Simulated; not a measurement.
**Cu3Pd (P4/mmm): comparison of functionals at one structure**

How far apart do the functionals lie for Cu3Pd (P4/mmm) at one structure? A script is to give a comparison of functionals at one structure; the system is Cu3Pd (P4/mmm).

Computed with the Python package of the program. The levels of theory stand in the script.

## Step 1: Starting point

The structure is tetragonal, space group P4/mmm (No. 123). The conventional cell has a = 3.697 Å, b = 3.697 Å, c = 3.659 Å, α = 90.00°, β = 90.00°, γ = 90.00°. Around Cu (site symmetry mmm) lie 8 Cu at 2.60 to 2.61 Å and 4 Pd at 2.60 Å. Around Cu (site symmetry 4/mmm) lie 8 Cu at 2.60 Å and 4 Pd at 2.61 Å. Pd (site symmetry 4/mmm) has 12 Cu at 2.60 to 2.61 Å in its first shell of neighbours.

The script holds or builds the structure itself.

## Step 2: Script

xc_cu3pd.py

```python
'''Functional comparison for Cu3Pd (totals differ with the potentials too).'''

import csv
import warnings

import dft as az
from ase import Atoms


def main() -> None:
    warnings.simplefilter('ignore', az.DeckWarning)

    atoms = Atoms(
        ['Cu', 'Cu', 'Cu', 'Pd'],
        scaled_positions=[
            (0.0, 0.5, 0.5),
            (0.5, 0.0, 0.5),
            (0.5, 0.5, 0.0),
            (0.0, 0.0, 0.0),
        ],
        cell=[
            (3.697, 0.0, 0.0),
            (0.0, 3.697, 0.0),
            (0.0, 0.0, 3.659),
        ],
        pbc=True,
    )
    xtal = az.Crystal.from_ase(atoms)

    base = (
        xtal.calculation()
        .kpoints(6, 6, 6, center='gamma')
        .occupations('fermi_dirac')
        .basis(550)
        .forces()
        .stress()
    )

    rows = []
    for value in ['lda', 'blyp', 'pbesol']:
        report = base.functional(value).run(threads=1).report
        rows.append((value, report['free_energy_ev'] / len(report['lattice']['sites']), report['n_iterations'], sum(report['stress_gpa'][i][i] for i in range(3)) / 3, max(abs(f) for row in report['forces_ev_ang'] for f in row), report['n_kpoints']))

    with open('xc.csv', 'w', newline='') as handle:
        writer = csv.writer(handle)
        writer.writerow(['functional', 'F/atom (eV)', 'iterations', 'P (GPa)', 'max component (eV/A)', 'k-points'])
        writer.writerows([round(v, 5) if isinstance(v, float) else v for v in row] for row in rows)
    print(open('xc.csv').read())


if __name__ == '__main__':
    main()
```

## Step 3: The calls as engine input

The engine receives this input (first run):

```yaml
crystal:
  lattice:
    - [3.697, 0.0, 0.0]
    - [0.0, 3.697, 0.0]
    - [0.0, 0.0, 3.659]
  atoms:
    - { symbol: Cu, position: [0.0, 0.5, 0.5] }
    - { symbol: Cu, position: [0.5, 0.0, 0.5] }
    - { symbol: Cu, position: [0.5, 0.5, 0.0] }
    - { symbol: Pd, position: [0.0, 0.0, 0.0] }
basis:
  ecutwfc: 550.0
kpoints:
  mp_grid:
    grid: [6, 6, 6]
    shift: [0.0, 0.0, 0.0]
hamiltonian:
  xc: lda
scf:
  occupations:
    method: fermi_dirac
output:
  forces: true
  stress: true
```

## Step 4: Launch

Run with:

```sh
> python xc_cu3pd.py
```

Output:

```text
functional,F/atom (eV),iterations,P (GPa),max component (eV/A),k-points
lda,-6628.01541,8,-10.18959,0.0,40
blyp,-6722.60466,8,13.65597,0.0,40
pbesol,-6668.34323,8,-4.18978,0.0,40
```

It took 19 s on 1 thread of Arm Neoverse V2, shared host; peak memory 0.47 GiB.

## Step 5: What changed from run to run

The engine's inputs for the other runs:

Run 2, against run 1:

```diff
@@ -18 +18 @@
-  xc: lda
+  xc: blyp
```

Run 3, against run 1:

```diff
@@ -18 +18 @@
-  xc: lda
+  xc: pbesol
```

## Step 6: The runs side by side

The 3 runs, in the order started:

```
run  functional  energy (eV/atom)  pressure (GPa)  SCF cycles  CPU time (s)
  1         lda        -6628.0154          -10.19           8           5.5
  2        blyp        -6722.6047           13.66           8             6
  3      pbesol        -6668.3432           -4.19           8           6.4
```

Energies are free energies F = E - TS of the smeared occupations. Totals under unlike functionals or potentials can't be compared directly.

## Step 7: Results

| quantity | value |
| --- | --- |
| runs compared | 3 |
| pressure at this cell | -10.2 (lda) to 13.7 GPa (blyp) |

**Reading.** From lowest to highest: LDA (-10.2 GPa), PBEsol (-4.2 GPa) and BLYP (13.7 GPa). At a fixed cell a lower pressure usually means a smaller equilibrium volume, so LDA prefers the smallest cell and BLYP the largest. The run is spin-unpolarised. The mesh is modest for a metal, so energies can be off by several to tens of meV an atom and pressures by half a GPa or more; differences at equal mesh fare better. Within a few hundredths of an angstrom the cell has the higher group Pm-3m; the lower one is a small distortion. Forces vanish by symmetry here and test nothing. Pressure is positive in compression. Total energies of different functionals can't be compared; pressures, moments and gaps at this one structure can.
